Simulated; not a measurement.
# InSb: interstitial N

What does interstitial N do to the electrons of InSb (Cmc2_1 host)? The defect is relaxed in a supercell and its densities are compared with the perfect crystal's.

Computed with an electronic-structure code (DFT PBE, scalar-relativistic, plane waves, PAW, unless a step's input says otherwise).

**1. The starting structure**

It takes space group Cmc2_1 (No. 36, orthorhombic). Conventional cell: a = 4.625 Å, b = 8.005 Å, c = 7.616 Å, α = 90.00°, β = 90.00°, γ = 90.00°. Around In (site symmetry m) lie 4 Sb at 2.84 to 2.85 Å. Around Sb (site symmetry m) lie 4 In at 2.84 to 2.85 Å.

Coordinates:

```cif
data_structure
_symmetry_space_group_name_H-M 'P 1'
_symmetry_Int_Tables_number 1
_cell_length_a 11.0495
_cell_length_b 11.0495
_cell_length_c 15.8282
_cell_angle_alpha 109.370
_cell_angle_beta 109.370
_cell_angle_gamma 92.853
_cell_volume 1691.96
loop_
_atom_site_label
_atom_site_type_symbol
_atom_site_fract_x
_atom_site_fract_y
_atom_site_fract_z
_atom_site_occupancy
In1 In 0.07813 0.41002 0.00000 1
In2 In 0.57813 0.91002 0.00000 1
In3 In 0.41147 0.24335 0.16667 1
In4 In 0.91147 0.74335 0.16667 1
In5 In 0.74480 0.07668 0.33333 1
In6 In 0.24480 0.57668 0.33333 1
In7 In 0.07813 0.91002 0.50000 1
In8 In 0.57813 0.41002 0.50000 1
In9 In 0.41147 0.74335 0.66667 1
In10 In 0.91147 0.24335 0.66667 1
In11 In 0.74480 0.57668 0.83333 1
In12 In 0.24480 0.07668 0.83333 1
In13 In 0.66002 0.32813 0.00000 1
In14 In 0.16001 0.82813 0.00000 1
In15 In 0.99335 0.16147 0.16667 1
In16 In 0.49335 0.66147 0.16667 1
In17 In 0.32668 0.99480 0.33333 1
In18 In 0.82668 0.49480 0.33333 1
In19 In 0.66002 0.82813 0.50000 1
In20 In 0.16001 0.32813 0.50000 1
In21 In 0.99335 0.66147 0.66667 1
In22 In 0.49335 0.16147 0.66667 1
In23 In 0.32668 0.49480 0.83333 1
In24 In 0.82668 0.99480 0.83333 1
Sb1 Sb 0.76368 0.09817 0.00000 1
Sb2 Sb 0.26368 0.59818 0.00000 1
Sb3 Sb 0.09701 0.93151 0.16667 1
Sb4 Sb 0.59701 0.43151 0.16667 1
Sb5 Sb 0.43034 0.76484 0.33333 1
Sb6 Sb 0.93034 0.26484 0.33333 1
Sb7 Sb 0.76368 0.59818 0.50000 1
Sb8 Sb 0.26368 0.09817 0.50000 1
Sb9 Sb 0.09701 0.43151 0.66667 1
Sb10 Sb 0.59701 0.93151 0.66667 1
Sb11 Sb 0.43034 0.26484 0.83333 1
Sb12 Sb 0.93034 0.76484 0.83333 1
Sb13 Sb 0.34818 0.01368 0.00000 1
Sb14 Sb 0.84818 0.51368 0.00000 1
Sb15 Sb 0.68151 0.84701 0.16667 1
Sb16 Sb 0.18151 0.34701 0.16667 1
Sb17 Sb 0.01484 0.68034 0.33333 1
Sb18 Sb 0.51484 0.18034 0.33333 1
Sb19 Sb 0.34818 0.51368 0.50000 1
Sb20 Sb 0.84818 0.01368 0.50000 1
Sb21 Sb 0.68151 0.34701 0.66667 1
Sb22 Sb 0.18151 0.84701 0.66667 1
Sb23 Sb 0.01484 0.18034 0.83333 1
Sb24 Sb 0.51484 0.68034 0.83333 1
```

The runs take a perfect supercell of 48 atoms; the defect goes to fractional position (0.167, 0.583, 0.833).

**2. The perfect supercell**

Input file input.yaml:

```yaml
crystal:
  lattice:
    - [0.0, 8.005246, 7.616298]
    - [0.0, -8.005246, 7.616298]
    - [13.875285, 0.0, -7.616298]
  atoms:
    - { symbol: In, position: [0.078134, 0.410015, 0.0] }
    - { symbol: In, position: [0.578134, 0.910015, 0.0] }
    - { symbol: In, position: [0.411467, 0.243348, 0.166667] }
    - { symbol: In, position: [0.911467, 0.743348, 0.166667] }
    - { symbol: In, position: [0.744801, 0.076682, 0.333333] }
    - { symbol: In, position: [0.244801, 0.576682, 0.333333] }
    - { symbol: In, position: [0.078134, 0.910015, 0.5] }
    - { symbol: In, position: [0.578134, 0.410015, 0.5] }
    - { symbol: In, position: [0.411467, 0.743348, 0.666667] }
    - { symbol: In, position: [0.911467, 0.243348, 0.666667] }
    - { symbol: In, position: [0.744801, 0.576682, 0.833333] }
    - { symbol: In, position: [0.244801, 0.076682, 0.833333] }
    - { symbol: In, position: [0.660015, 0.328134, 0.0] }
    - { symbol: In, position: [0.160015, 0.828134, 0.0] }
    - { symbol: In, position: [0.993348, 0.161467, 0.166667] }
    - { symbol: In, position: [0.493348, 0.661467, 0.166667] }
    - { symbol: In, position: [0.326682, 0.994801, 0.333333] }
    - { symbol: In, position: [0.826682, 0.494801, 0.333333] }
    - { symbol: In, position: [0.660015, 0.828134, 0.5] }
    - { symbol: In, position: [0.160015, 0.328134, 0.5] }
    - { symbol: In, position: [0.993348, 0.661467, 0.666667] }
    - { symbol: In, position: [0.493348, 0.161467, 0.666667] }
    - { symbol: In, position: [0.326682, 0.494801, 0.833333] }
    - { symbol: In, position: [0.826682, 0.994801, 0.833333] }
    - { symbol: Sb, position: [0.763676, 0.098175, 0.0] }
    - { symbol: Sb, position: [0.263676, 0.598175, 0.0] }
    - { symbol: Sb, position: [0.097009, 0.931508, 0.166667] }
    - { symbol: Sb, position: [0.597009, 0.431508, 0.166667] }
    - { symbol: Sb, position: [0.430343, 0.764842, 0.333333] }
    - { symbol: Sb, position: [0.930343, 0.264842, 0.333333] }
    - { symbol: Sb, position: [0.763676, 0.598175, 0.5] }
    - { symbol: Sb, position: [0.263676, 0.098175, 0.5] }
    - { symbol: Sb, position: [0.097009, 0.431508, 0.666667] }
    - { symbol: Sb, position: [0.597009, 0.931508, 0.666667] }
    - { symbol: Sb, position: [0.430343, 0.264842, 0.833333] }
    - { symbol: Sb, position: [0.930343, 0.764842, 0.833333] }
    - { symbol: Sb, position: [0.348175, 0.013676, 0.0] }
    - { symbol: Sb, position: [0.848175, 0.513676, 0.0] }
    - { symbol: Sb, position: [0.681508, 0.847009, 0.166667] }
    - { symbol: Sb, position: [0.181508, 0.347009, 0.166667] }
    - { symbol: Sb, position: [0.014842, 0.680343, 0.333333] }
    - { symbol: Sb, position: [0.514842, 0.180343, 0.333333] }
    - { symbol: Sb, position: [0.348175, 0.513676, 0.5] }
    - { symbol: Sb, position: [0.848175, 0.013676, 0.5] }
    - { symbol: Sb, position: [0.681508, 0.347009, 0.666667] }
    - { symbol: Sb, position: [0.181508, 0.847009, 0.666667] }
    - { symbol: Sb, position: [0.014842, 0.180343, 0.833333] }
    - { symbol: Sb, position: [0.514842, 0.680343, 0.833333] }
basis:
  ecutwfc: 420
  fft_grid_basis: typed
kpoints:
  mp_grid: { grid: [1, 1, 1] }
hamiltonian:
  xc: pbe
  pseudopotentials: { kind: paw }
scf:
  occupations: { method: gaussian, width: 0.05 }
output:
  forces: true
  stress: false
  eigenvalues: true
  bader: false
  write_density: true
  volumetric_format: npy
```

The run is started by

```
$ dft run input.yaml --threads 8 --pin off --max-ram 16384MiB --backend cpu --events-out ev --progress --plain --runs-dir out
```

What it wrote, cut to the lines that bear on the results:

```text
Warning: the atoms were moved onto the symmetric positions of the space group found under crystal.symmetry.tolerance 1.0e-5 (fractional; no operation is sought that the atoms, as they stand in a round, miss by more than twice it, and no atom is moved by as much as it), and the run uses [...]
Warning: RAYON_NUM_THREADS=8 ignored (pool sized by the plan → 8); use --threads N
[...]
Pseudopotentials: kind: paw
Pseudopotential: In, paw, valence charge 13, recommended cutoff 420 eV (normal), In.paw
Pseudopotential: Sb, paw, valence charge 15, recommended cutoff 420 eV (normal), Sb.paw
Functional definition: PBE
[...]
Crystal: 48 atoms, lattice volume = 1691.962 Å³
Basis set: ecut = 420 eV, 33113 PW (Γ), exchange–correlation on 150×150×216 points (8 copies of the dense FFT grid, shifted against one another)
[...]
SCF iter   8: F=-289980.708218 eV  HF=-289980.708218 eV  |F-HF|=3.18e-8  |Δ(HF+E_count)|=   4.16e-8  Δρ=1.45e-6  dr2=2.77e-8  ethr=1.49e-11  ⟨swp⟩=13.0  Hψ=2219  notcnv=0
[...]
SCF converged after 8 iterations
Free energy (F): -289980.708218 eV
[...]
E sigma→0 (E₀):  -289980.681215 eV
Entropy (-TS):   -0.054007 eV (-1.125 meV/atom)
Fermi energy:    6.980323 eV
[...]
--- Forces (eV/Å), atoms counted from 1 ---
  atom   1  In    -0.00000000    -0.08035601     0.08887787
  atom   2  In    -0.00000000    -0.08035601     0.08887787
  atom   3  In    -0.00000000    -0.08035601     0.08887787
  atom   4  In    -0.00000000    -0.08035601     0.08887787
  atom   5  In    -0.00000000    -0.08035601     0.08887787
  atom   6  In    -0.00000000    -0.08035601     0.08887787
  atom   7  In    -0.00000000    -0.08035601     0.08887787
  atom   8  In    -0.00000000    -0.08035601     0.08887787
[...]
--- Band table (eV) ---
[...]
```

It took 9.4 s on 8 threads of Arm Neoverse V2, shared host; peak memory 2.1 GiB.

**3. Relaxing the defect cell**


Edit input.yaml of step 2 so:

```diff
@@ -19,3 +19,3 @@
     - { symbol: In, position: [0.660015, 0.328134, 0.0] }
-    - { symbol: In, position: [0.160015, 0.828134, 0.0] }
+    - { symbol: In, position: [0.1596544195, 0.8283576689, 0.0014351921] }
     - { symbol: In, position: [0.993348, 0.161467, 0.166667] }
@@ -26,8 +26,8 @@
     - { symbol: In, position: [0.160015, 0.328134, 0.5] }
-    - { symbol: In, position: [0.993348, 0.661467, 0.666667] }
+    - { symbol: In, position: [0.9977404395, 0.6583745313, 0.6693535847] }
     - { symbol: In, position: [0.493348, 0.161467, 0.666667] }
-    - { symbol: In, position: [0.326682, 0.494801, 0.833333] }
+    - { symbol: In, position: [0.3216280082, 0.4872985091, 0.8251399504], spin: 0.5 }
     - { symbol: In, position: [0.826682, 0.994801, 0.833333] }
     - { symbol: Sb, position: [0.763676, 0.098175, 0.0] }
-    - { symbol: Sb, position: [0.263676, 0.598175, 0.0] }
+    - { symbol: Sb, position: [0.2607347846, 0.5936703706, 0.0012047368], spin: 0.5 }
     - { symbol: Sb, position: [0.097009, 0.931508, 0.166667] }
@@ -38,3 +38,3 @@
     - { symbol: Sb, position: [0.263676, 0.098175, 0.5] }
-    - { symbol: Sb, position: [0.097009, 0.431508, 0.666667] }
+    - { symbol: Sb, position: [0.0948149591, 0.4314104127, 0.6673028133], spin: 0.5 }
     - { symbol: Sb, position: [0.597009, 0.931508, 0.666667] }
@@ -54,2 +54,5 @@
     - { symbol: Sb, position: [0.514842, 0.680343, 0.833333] }
+    - { symbol: "N", position: [0.1707792882, 0.5826696563, 0.834342529], spin: 0.5 }
+magnetization:
+  spin_polarized: true
 basis:
@@ -67,5 +70,10 @@
   stress: false
-  eigenvalues: true
+  eigenvalues: false
   bader: false
-  write_density: true
+  write_density: false
   volumetric_format: npy
+  populations: true
+relax:
+  adjacent_minimum: "off"
+  max_steps: 30
+  f_tol: 0.05
```

The run is started by

```
$ dft run input.yaml --threads 8 --pin off --max-ram 16384MiB --backend cpu --events-out ev --progress --plain --runs-dir out
```

What it wrote:

```text
settings of this run that can trade accuracy for cost: output.eigenvalues: false. Do not mix this run's numbers with those of runs without the same settings; the input reference describes each key
Warning: RAYON_NUM_THREADS=8 ignored (pool sized by the plan → 8); use --threads N
Engine: dft, aarch64-unknown-linux-gnu
Pseudopotentials: kind: paw
Pseudopotential: In, paw, valence charge 13, recommended cutoff 420 eV (normal), In.paw
Pseudopotential: Sb, paw, valence charge 15, recommended cutoff 420 eV (normal), Sb.paw
Pseudopotential: N, paw, valence charge 5, recommended cutoff 420 eV (normal), N.paw
Functional definition: PBE
  parameter kappa = 0.804
  parameter beta = 0.06672455060314922
  exchange = pbe_x(kappa = kappa, mu = beta*pi^2/3)
  correlation = pbe_c(beta = beta)
Crystal: 49 atoms, lattice volume = 1691.962 Å³
Basis set: ecut = 420 eV, 33113 PW (Γ), exchange–correlation on 150×150×216 points (8 copies of the dense FFT grid, shifted against one another)
Bands: 408, of which v1, the nominal top of the filled ones, is band 339 counted from 1 (338 counted from 0)
Symmetry: 1 space group operations
Space group: P1 (ITA 1), of the structure as read, at distance tolerance 1.2e-4 Å
Magnetic group: BNS 1.1 (UNI 1), of the structure as read, at distance tolerance 1.2e-4 Å
k-points: 1
Non-local potential: In, projectors of the file, l = 0: 2, l = 1: 2, l = 2: 2, l = 3: 2
Non-local potential: Sb, projectors of the file, l = 0: 2, l = 1: 2, l = 2: 2, l = 3: 2
Non-local potential: N, projectors of the file, l = 0: 2, l = 1: 2, l = 2: 1
PAW form: soft (Blöchl's): semilocal exchange-correlation on the pseudo side does not see the compensation charge
PAW one-centre angular grid: In, 590 points (default); XC on 64 Gauss nodes
PAW one-centre angular grid: Sb, 590 points (default); XC on 64 Gauss nodes
PAW one-centre angular grid: N, 110 points (default); XC on 64 Gauss nodes
Initial density: superposition of atomic densities (chi_scale 0.1, normalization cell, long waves kept (reshape's long-wave potential 0.36 eV rms))
Starting moments: Σ|m| = 2 μB on 4 of 49 sites
Initial wavefunctions: pseudopotential atomic-orbital guess
Functional: x = pbe(κ = 0.804, μ = 0.2195149727645171), c = pbe(β = 0.06672455060314922)
SCF iter   1: F=—  HF=-290365.586207 eV  |F-HF|=—  |Δ(HF+E_count)|=         —  Δρ=1.72e-2 (↑1.72e-2 ↓1.65e-2)  dr2=5.27e1  dr2_m=5.66e-1  M=0.881 μB ∫|m|=1.049 μB  β_m=0.30  ethr=3.10e-3  ⟨swp⟩=6.0  Hψ=3228  notcnv=0  defer=8
preconditioner: auto → Resta (q_TF=auto, 2.342 Å⁻¹)  ε∞=3.2  [insulator: Δε(μ)=0.110 eV  Ē_g=12.788 eV  σ=0.050 eV  W_gap=0.88  n_scr=362 (ndim 8)  ℏωp=18.9 eV  f_vac=0.036  D(μ)=6.97/eV (n_scr^D=14)  ε∞_Penn≈3.2]
spin=Collinear: Resta preconditioning applied to the charge; magnetization (m = ρ↑ − ρ↓) channel mixes plain (no charge-response kernel on spin).
SCF iter   2: F=—  HF=-290363.403245 eV  |F-HF|=—  |Δ(HF+E_count)|=    2.18e0  Δρ=1.66e-2 (↑1.32e-2 ↓1.66e-2)  dr2=2.39e1  dr2_m=3.36e-1  M=0.124 μB ∫|m|=0.347 μB  β_m=0.30  ethr=3.10e-3  ⟨swp⟩=3.5  Hψ=1408  notcnv=0  defer=122
preconditioner: auto → Kerker (q_TF=auto, 2.342 Å⁻¹)  [metal: Δε(μ)=0.010 eV  Ē_g=12.943 eV  σ=0.050 eV  W_gap=0.12  n_scr=362 (ndim 8)  ℏωp=18.9 eV  f_vac=0.044  D(μ)=22.97/eV (n_scr^D=102)]
spin=Collinear: Kerker preconditioning applied to the charge; magnetization (m = ρ↑ − ρ↓) channel mixes plain (no charge-response kernel on spin).
SCF iter   3: F=—  HF=-290361.248020 eV  |F-HF|=—  |Δ(HF+E_count)|=    2.16e0  Δρ=8.47e-3 (↑8.04e-3 ↓8.47e-3)  dr2=5.06e0  dr2_m=1.48e-1  M=0.367 μB ∫|m|=0.537 μB  β_m=0.30  ethr=3.10e-3  ⟨swp⟩=3.0  Hψ=1284  notcnv=0  defer=122
SCF iter   4: F=—  HF=-290360.755524 eV  |F-HF|=—  |Δ(HF+E_count)|=   4.92e-1  Δρ=5.78e-3 (↑5.78e-3 ↓5.22e-3)  dr2=2.35e0  dr2_m=7.29e-2  M=0.483 μB ∫|m|=0.644 μB  β_m=0.30  ethr=7.48e-4  ⟨swp⟩=3.0  Hψ=1284  notcnv=0  defer=122
[... 127 lines left out ...]
    - { symbol: In, position: [0.1674629003270811, 0.3442940179271238, 0.5265820946141008] }
    - { symbol: In, position: [0.9858802782578665, 0.6685681509439834, 0.6615997698822524] }
    - { symbol: In, position: [0.4928925806148042, 0.1546737414552623, 0.660832665772137] }
    - { symbol: In, position: [0.4001784559678318, 0.48706425879627163, 0.8324833454205399] }
    - { symbol: In, position: [0.8134564828591555, 0.9900818834363726, 0.8338202372386867] }
    - { symbol: Sb, position: [0.770592442365899, 0.102943574645115, 0.009892168616263365] }
    - { symbol: Sb, position: [0.22345881153624444, 0.5859141722530697, -0.027284520533676145] }
    - { symbol: Sb, position: [0.09502279883523329, 0.9376212541870792, 0.1719116198717973] }
    - { symbol: Sb, position: [0.590799152629287, 0.4337016660228506, 0.16571624061868798] }
    - { symbol: Sb, position: [0.41979645026457224, 0.7586357464567353, 0.31704251106953124] }
    - { symbol: Sb, position: [0.9364140139932031, 0.2751633925362205, 0.35011554695413727] }
    - { symbol: Sb, position: [0.7569214503531778, 0.5990080019553592, 0.49534467004172594] }
    - { symbol: Sb, position: [0.258527016717574, 0.10146831225413881, 0.5012106897206912] }
    - { symbol: Sb, position: [0.08457053530612603, 0.44692815521951, 0.6948200787122112] }
    - { symbol: Sb, position: [0.5947059907448657, 0.9266335351964796, 0.6573051265058723] }
    - { symbol: Sb, position: [0.4372301469180805, 0.24428917282147256, 0.8336899671423506] }
    - { symbol: Sb, position: [0.9355123312383877, 0.7729372494408923, 0.8334967885203829] }
    - { symbol: Sb, position: [0.3493045427367514, 0.014872129856049715, 0.0011085468323348282] }
    - { symbol: Sb, position: [0.8453164915286966, 0.5156871233587097, 0.0012962694868009043] }
    - { symbol: Sb, position: [0.6782605590925601, 0.8464417845235039, 0.16744967825276677] }
    - { symbol: Sb, position: [0.18273731604747168, 0.3489115261353978, 0.16885655296945684] }
    - { symbol: Sb, position: [0.011686491196050586, 0.680612661285903, 0.3323882373867922] }
    - { symbol: Sb, position: [0.5125366095594213, 0.1814199542501069, 0.3339178250650067] }
    - { symbol: Sb, position: [0.34368859007686, 0.511802184801934, 0.4984483699741831] }
    - { symbol: Sb, position: [0.847051365268425, 0.013319126197362668, 0.4972949012407281] }
    - { symbol: Sb, position: [0.6772761524961606, 0.3472583382795691, 0.6650340247572133] }
    - { symbol: Sb, position: [0.1814512933610311, 0.847194372192535, 0.6651492777513257] }
    - { symbol: Sb, position: [0.005996156394881713, 0.17108061358797444, 0.8331200622156417] }
    - { symbol: Sb, position: [0.5422753476495286, 0.6993778350842688, 0.8327813843673323] }
    - { symbol: N, position: [0.21788282118912336, 0.5350046398537992, 0.8338298784338705] }
--- Löwdin populations: 49 sites ---
  site symbol       q [e]    m [muB]
     0     In     13.0569    -0.0000
     1     In     13.0305     0.0000
     2     In     13.0300     0.0000
     3     In     13.0379     0.0000
     4     In     13.0365     0.0000
     5     In     13.0366     0.0000
     6     In     13.0302     0.0000
     7     In     13.0378     0.0000
     8     In     13.0304     0.0000
     9     In     13.0569    -0.0000
    10     In     13.0481     0.0000
    11     In     13.0321    -0.0000
    12     In     13.0524    -0.0000
    13     In     13.0574     0.0000
    14     In     13.0446    -0.0000
    15     In     13.0930    -0.0000
    16     In     13.0468    -0.0000
    17     In     13.0469    -0.0000
    18     In     13.0445    -0.0000
    19     In     13.0931    -0.0000
    20     In     13.0573     0.0000
    21     In     13.0526    -0.0000
    22     In     12.6675    -0.0000
    23     In     13.0560    -0.0000
    24     Sb     14.9136    -0.0000
    25     Sb     14.4535    -0.0000
    26     Sb     14.9319    -0.0000
    27     Sb     14.9237    -0.0000
    28     Sb     14.9129    -0.0000
    29     Sb     14.9121    -0.0000
    30     Sb     14.9323    -0.0000
    31     Sb     14.9239    -0.0000
    32     Sb     14.4551    -0.0000
    33     Sb     14.9143    -0.0000
    34     Sb     14.9408    -0.0000
    35     Sb     14.9180    -0.0000
    36     Sb     14.9228    -0.0000
    37     Sb     14.9324    -0.0000
    38     Sb     14.9279    -0.0000
    39     Sb     14.9356    -0.0000
    40     Sb     14.9298    -0.0000
    41     Sb     14.9297    -0.0000
    42     Sb     14.9279    -0.0000
    43     Sb     14.9354    -0.0000
    44     Sb     14.9324    -0.0000
    45     Sb     14.9228    -0.0000
    46     Sb     14.9235    -0.0000
    47     Sb     14.9328    -0.0000
    48      N      5.9020     0.0000
  spilling = 0.001531 (of n_electrons = 677.000000)
settings of this run that can trade accuracy for cost: output.eigenvalues: false. Do not mix this run's numbers with those of runs without the same settings; the input reference describes each key
```

Wall time 2.7 min (8 threads of Arm Neoverse V2, shared host); peak memory 3.6 GiB.

```
step  energy from step 1 (eV)  largest force component (eV/Å)
   1                    0.000                           1.942
   2                   -0.506                           0.730
   3                   -0.884                           0.717
   4                   -1.161                           0.557
   5                   -1.314                           0.486
   6                   -1.367                           0.080
   7                   -1.370                           0.064
   8                   -1.370                           0.044
```

[end of part 1 of 3]
